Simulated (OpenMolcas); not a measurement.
# Ru²⁺ among point charges: CASSCF and CASPT2 levels and susceptibility, part 2 of 2

Aim: the splitting of the states of Ru²⁺ in the field of 6 point charges, its lowest levels with spin-orbit coupling and its magnetic susceptibility.

OpenMolcas 26.06; ANO-RCC-VDZP, DKH2, active space 6 electrons in 5 orbitals (4d), orbitals: per spin and parity. Surroundings: 6 point charges of -1.7 e arranged as an octahedron (Oh), 2.12 Å from the ion. Earlier steps stand in the parts before.

**7. CASPT2: IPEA 0.25, imaginary shift 0.1 (closed shells correlated: 4s 4p)**

The input, a.inp:

```
>>> COPY JOB001 $Project.JobIph
&CASPT2
Multistate=5 1 2 3 4 5
NoMult
Frozen=8 6
IPEA=0.25
Imaginary=0.1
MaxIter=60
WThr=0.0 0.3 0.05
PrWF=0.5
NoMix
>>> COPY JOB002 $Project.JobIph
&CASPT2
Multistate=45 1 2 3 4 5 6 7 8 9 10 11 12 13 14 15 16 17 18 19 20 21 22
23 24 25 26 27 28 29 30 31 32 33 34 35 36 37 38 39 40 41 42 43 44 45
NoMult
Frozen=8 6
IPEA=0.25
Imaginary=0.1
MaxIter=60
WThr=0.0 0.3 0.05
PrWF=0.5
NoMix
>>> COPY JOB003 $Project.JobIph
&CASPT2
Multistate=50 1 2 3 4 5 6 7 8 9 10 11 12 13 14 15 16 17 18 19 20 21 22
23 24 25 26 27 28 29 30 31 32 33 34 35 36 37 38 39 40 41 42 43 44 45 46
47 48 49 50
NoMult
Frozen=8 6
IPEA=0.25
Imaginary=0.1
MaxIter=60
WThr=0.0 0.3 0.05
PrWF=0.5
NoMix
```

The run is started by

```sh
$ OMP_NUM_THREADS=1 MOLCAS_MEM=1689 MOLCAS_PROJECT=a pymolcas a.inp > a.log
```

Standard output:

```text
Orbital specifications:
      -----------------------

      Symmetry species                           1   2
                                                ag  au
      Frozen orbitals                            8   6
      Inactive orbitals                          1   3
      Active orbitals                            5   0
      Secondary orbitals                         7  13
      Deleted orbitals                           0   0
      Number of basis functions                 21  22
Type of calculation                        SS-CASPT2
      Fock operator                              state-specific
      IPEA shift                                 0.25
      Real shift                                 0.00
      Imaginary shift                            0.10
      The input orbitals will be transformed to quasi-canonical
Reference energy:       -4531.6816661460
      E2 (Non-variational):      -0.2964502198
      Shift correction:          -0.0002008719
      E2 (Variational):          -0.2966510917
      Total energy:           -4531.9783172377
      Residual norm:              0.0000007921
      Reference weight:           0.93447
      Contributions to the CASPT2 correlation energy
      Active & Virtual Only:         -0.0957979695
      One Inactive Excited:          -0.1348314888
      Two Inactive Excited:          -0.0658207615
Reference energy:       -4531.6816661460
      E2 (Non-variational):      -0.2964417813
      Shift correction:          -0.0002010656
      E2 (Variational):          -0.2966428469
      Total energy:           -4531.9783089929
      Residual norm:              0.0000009493
      Reference weight:           0.93451
      Contributions to the CASPT2 correlation energy
      Active & Virtual Only:         -0.0957897557
      One Inactive Excited:          -0.1348312457
      Two Inactive Excited:          -0.0658207799
::    CASPT2 Root  1     Total energy:  -4531.97831724
::    CASPT2 Root  2     Total energy:  -4531.97830899
::    CASPT2 Root  3     Total energy:  -4531.97832009
::    CASPT2 Root  4     Total energy:  -4531.92933746
::    CASPT2 Root  5     Total energy:  -4531.92937180
Orbital specifications:
      -----------------------

      Symmetry species                           1   2
                                                ag  au
      Frozen orbitals                            8   6
      Inactive orbitals                          1   3
      Active orbitals                            5   0
      Secondary orbitals                         7  13
      Deleted orbitals                           0   0
      Number of basis functions                 21  22
Type of calculation                        SS-CASPT2
      Fock operator                              state-specific
      IPEA shift                                 0.25
      Real shift                                 0.00
      Imaginary shift                            0.10
      The input orbitals will be transformed to quasi-canonical
Reference energy:       -4531.6335519316
      E2 (Non-variational):      -0.3019783311
      Shift correction:          -0.0001966827
      E2 (Variational):          -0.3021750139
      Total energy:           -4531.9357269454
      Residual norm:              0.0000002053
      Reference weight:           0.93430
      Contributions to the CASPT2 correlation energy
      Active & Virtual Only:         -0.0985567788
      One Inactive Excited:          -0.1354638625
      Two Inactive Excited:          -0.0679576898
Reference energy:       -4531.6335519316
      E2 (Non-variational):      -0.3035189005
      Shift correction:          -0.0002045292
      E2 (Variational):          -0.3037234297
      Total energy:           -4531.9372753613
      Residual norm:              0.0000002062
      Reference weight:           0.93344
      Contributions to the CASPT2 correlation energy
      Active & Virtual Only:         -0.0993026036
      One Inactive Excited:          -0.1360321135
      Two Inactive Excited:          -0.0681841834
::    CASPT2 Root  1     Total energy:  -4531.93572695
::    CASPT2 Root  2     Total energy:  -4531.93727536
::    CASPT2 Root  3     Total energy:  -4531.93700088
::    CASPT2 Root  4     Total energy:  -4531.92173486
::    CASPT2 Root  5     Total energy:  -4531.92175122
::    CASPT2 Root  6     Total energy:  -4531.92176518
::    CASPT2 Root  7     Total energy:  -4531.90223659
::    CASPT2 Root  8     Total energy:  -4531.90244994
::    CASPT2 Root  9     Total energy:  -4531.90246774
::    CASPT2 Root 10     Total energy:  -4531.89672730
::    CASPT2 Root 11     Total energy:  -4531.89674590
::    CASPT2 Root 12     Total energy:  -4531.89664583
::    CASPT2 Root 13     Total energy:  -4531.89278174
::    CASPT2 Root 14     Total energy:  -4531.89294872
::    CASPT2 Root 15     Total energy:  -4531.89290388
::    CASPT2 Root 16     Total energy:  -4531.89229859
::    CASPT2 Root 17     Total energy:  -4531.89287187
::    CASPT2 Root 18     Total energy:  -4531.87684827
::    CASPT2 Root 19     Total energy:  -4531.87683843
::    CASPT2 Root 20     Total energy:  -4531.87679397
::    CASPT2 Root 21     Total energy:  -4531.87037596
::    CASPT2 Root 22     Total energy:  -4531.85721708
::    CASPT2 Root 23     Total energy:  -4531.85713907
::    CASPT2 Root 24     Total energy:  -4531.85702065
::    CASPT2 Root 25     Total energy:  -4531.85391179
::    CASPT2 Root 26     Total energy:  -4531.85381359
::    CASPT2 Root 27     Total energy:  -4531.84642146
::    CASPT2 Root 28     Total energy:  -4531.84912969
::    CASPT2 Root 29     Total energy:  -4531.84933616
::    CASPT2 Root 30     Total energy:  -4531.84951106
Orbital specifications:
      -----------------------

      Symmetry species                           1   2
                                                ag  au
      Frozen orbitals                            8   6
      Inactive orbitals                          1   3
      Active orbitals                            5   0
      Secondary orbitals                         7  13
      Deleted orbitals                           0   0
      Number of basis functions                 21  22
Type of calculation                        SS-CASPT2
      Fock operator                              state-specific
      IPEA shift                                 0.25
      Real shift                                 0.00
      Imaginary shift                            0.10
      The input orbitals will be transformed to quasi-canonical
Reference energy:       -4531.6298882395
      E2 (Non-variational):      -0.3025508204
      Shift correction:          -0.0001926634
      E2 (Variational):          -0.3027434838
      Total energy:           -4531.9326317233
      Residual norm:              0.0000000429
      Reference weight:           0.93477
      Contributions to the CASPT2 correlation energy
      Active & Virtual Only:         -0.0997404923
      One Inactive Excited:          -0.1342556578
      Two Inactive Excited:          -0.0685546703
Reference energy:       -4531.5990987323
      E2 (Non-variational):      -0.3025921860
      Shift correction:          -0.0001951418
      E2 (Variational):          -0.3027873279
      Total energy:           -4531.9018860601
      Residual norm:              0.0000001502
      Reference weight:           0.93411
      Contributions to the CASPT2 correlation energy
      Active & Virtual Only:         -0.0965300418
      One Inactive Excited:          -0.1407205266
      Two Inactive Excited:          -0.0653416176
::    CASPT2 Root  1     Total energy:  -4531.93263172
::    CASPT2 Root  2     Total energy:  -4531.90188606
::    CASPT2 Root  3     Total energy:  -4531.90200403
::    CASPT2 Root  4     Total energy:  -4531.90196813
::    CASPT2 Root  5     Total energy:  -4531.87678819
::    CASPT2 Root  6     Total energy:  -4531.87668487
::    CASPT2 Root  7     Total energy:  -4531.87683570
::    CASPT2 Root  8     Total energy:  -4531.86469699
::    CASPT2 Root  9     Total energy:  -4531.86500909
::    CASPT2 Root 10     Total energy:  -4531.86374142
::    CASPT2 Root 11     Total energy:  -4531.86260634
::    CASPT2 Root 12     Total energy:  -4531.86250511
::    CASPT2 Root 13     Total energy:  -4531.86187363
::    CASPT2 Root 14     Total energy:  -4531.84916457
::    CASPT2 Root 15     Total energy:  -4531.84903500
::    CASPT2 Root 16     Total energy:  -4531.84911473
::    CASPT2 Root 17     Total energy:  -4531.84370140
::    CASPT2 Root 18     Total energy:  -4531.83667998
::    CASPT2 Root 19     Total energy:  -4531.83676769
::    CASPT2 Root 20     Total energy:  -4531.83642458
::    CASPT2 Root 21     Total energy:  -4531.82572918
::    CASPT2 Root 22     Total energy:  -4531.82624973
::    CASPT2 Root 23     Total energy:  -4531.82569340
::    CASPT2 Root 24     Total energy:  -4531.82539110
::    CASPT2 Root 25     Total energy:  -4531.82532313
::    CASPT2 Root 26     Total energy:  -4531.80954914
::    CASPT2 Root 27     Total energy:  -4531.80877981
::    CASPT2 Root 28     Total energy:  -4531.80722449
::    CASPT2 Root 29     Total energy:  -4531.80742098
::    CASPT2 Root 30     Total energy:  -4531.79852157
```

This run took 10 s in all on 1 thread, shared host.

SS-CASPT2: lowest energy less the reference's lowest, -0.2966 hartree; reference weights 0.920 to 0.937.

States without spin-orbit coupling:

```
state  degeneracy  E (cm-1)  free-ion L (%)
  5T2           3         0         D (100)
  3T1           3      9141          H (50)
  1A1           1     10026          G (52)
   5E           2     10746         D (100)
  3T2           3     12415          H (50)
  3T1           3     16665          H (69)
  1T1           3     16760          I (61)
  3T2           3     17911          G (64)
   3E           2     18754          H (48)
  3T1           3     18792          P (46)
  3T2           3     22274          F (62)
  1T2           3     22287          I (87)
  3A2           1     23690         F (100)
   1E           2     24902          G (73)
  1A1           1     25146          I (51)
  1T2           3     25456          D (43)
  3T1           3     26598          H (50)
   3E           2     27314          H (51)
  3T2           3     28310          D (57)
  1T1           3     28358          G (56)
  3A1           1     28947         G (100)
  1A2           1     29544          I (85)
  1T2           3     31098          I (37)
  3T1           3     32383          G (31)
```

With spin-orbit coupling:

| E (cm-1) | Degeneracy | Label | 2S+1 |
| --- | --- | --- | --- |
| 0 | 3 | T2 | 5 |
| 370 | 2 | E | 5 |
| 460 | 3 | T1 | 5 |
| 890 | 1 | A1 | 5 |
| 1130 | 3 | T1 | 5 |
| 1220 | 3 | T2 | 5 |
| 8490 | 1 | A1 | 3 |
| 9430 | 2 | E | 3 |
| 9610 | 3 | T2 | 3 |
| 10510 | 3 | T1 | 3 |
| 11400 | 2 | E | 5 |
| 11410 | 3 | T1 | 5 |
| 11450 | 3 | T2 | 5 |
| 11460 | 1 | A1 | 5 |
| 11480 | 1 | A2 | 5 |
| 12720 | 3 | T1 | 3 |
| 13140 | 1 | A1 | 1 |
| 13160 | 2 | E | 3 |
| 13480 | 3 | T2 | 3 |
| 13580 | 1 | A2 | 3 |
| 16510 | 3 | T1 | 3 |
| 17010 | 2 | E | 3 |
| 17310 | 3 | T2 | 3 |
| 17820 | 1 | A1 | 3 |

Powder χT (cm³ K/mol): 3.21 at 2 K, 3.23 at 5 K, 3.26 at 10 K, 3.31 at 20 K, 3.49 at 50 K, 3.77 at 100 K, 4.00 at 150 K, 4.15 at 200 K, 4.24 at 250 K, 4.29 at 300 K.

**8. The methods side by side**

A. CASSCF
B. SS-CASPT2, IPEA 0.25, imaginary shift 0.1 (closed shells correlated: 4s 4p)

```csv
method,ground state,first state of that spin (cm-1),first gap with spin-orbit (cm-1),χT at 300 K
A,5T2,5E 9938,378.3,4.30
B,5T2,5E 10750,369.7,4.29
```

**9. What came out**

What follows sums up all 2 parts.

| quantity | value |
| --- | --- |
| method | SS-CASPT2, IPEA 0.25, imaginary shift 0.1 (closed shells correlated: 4s 4p) |
| spin-free ground state | 5T2, 3-fold in its orbital part |
| first state of the same spin within the active space | 5E at 10700 cm⁻¹ |
| lowest level | 3-fold T2 |
| next level | 369.7 cm⁻¹ |
| χT at 300 K | 4.29 cm³ K/mol |
| effective moment at 300 K | 5.85 μB |

Cost by method:

```csv
method,time of its own steps,time with the reference
A. CASSCF,29 s,29 s
"B. SS-CASPT2, IPEA 0.25, imaginary shift 0.1, +4s 4p",10 s,40 s
```

Times are of one thread on a shared host.

In words: The spin-free ground state (5T2) comes to 100 % from free-ion D terms and keeps the highest spin of the shell. χT at 300 K is 4.29, against 3.01 cm³ K/mol for the spin alone, so orbital moment adds to it. An active space of the d shell alone favours high spin; real ions in strong fields can be low spin. CASPT2 does not keep the components of a term degenerate, and the means are used. The field of point charges can differ much from that of real complexes. With metal d orbitals alone active, the gaps between spin states are rough; where two lie within a few thousand cm-1, their order is open. Point charges carry no covalency, so the field is a model and not that of real ligands.
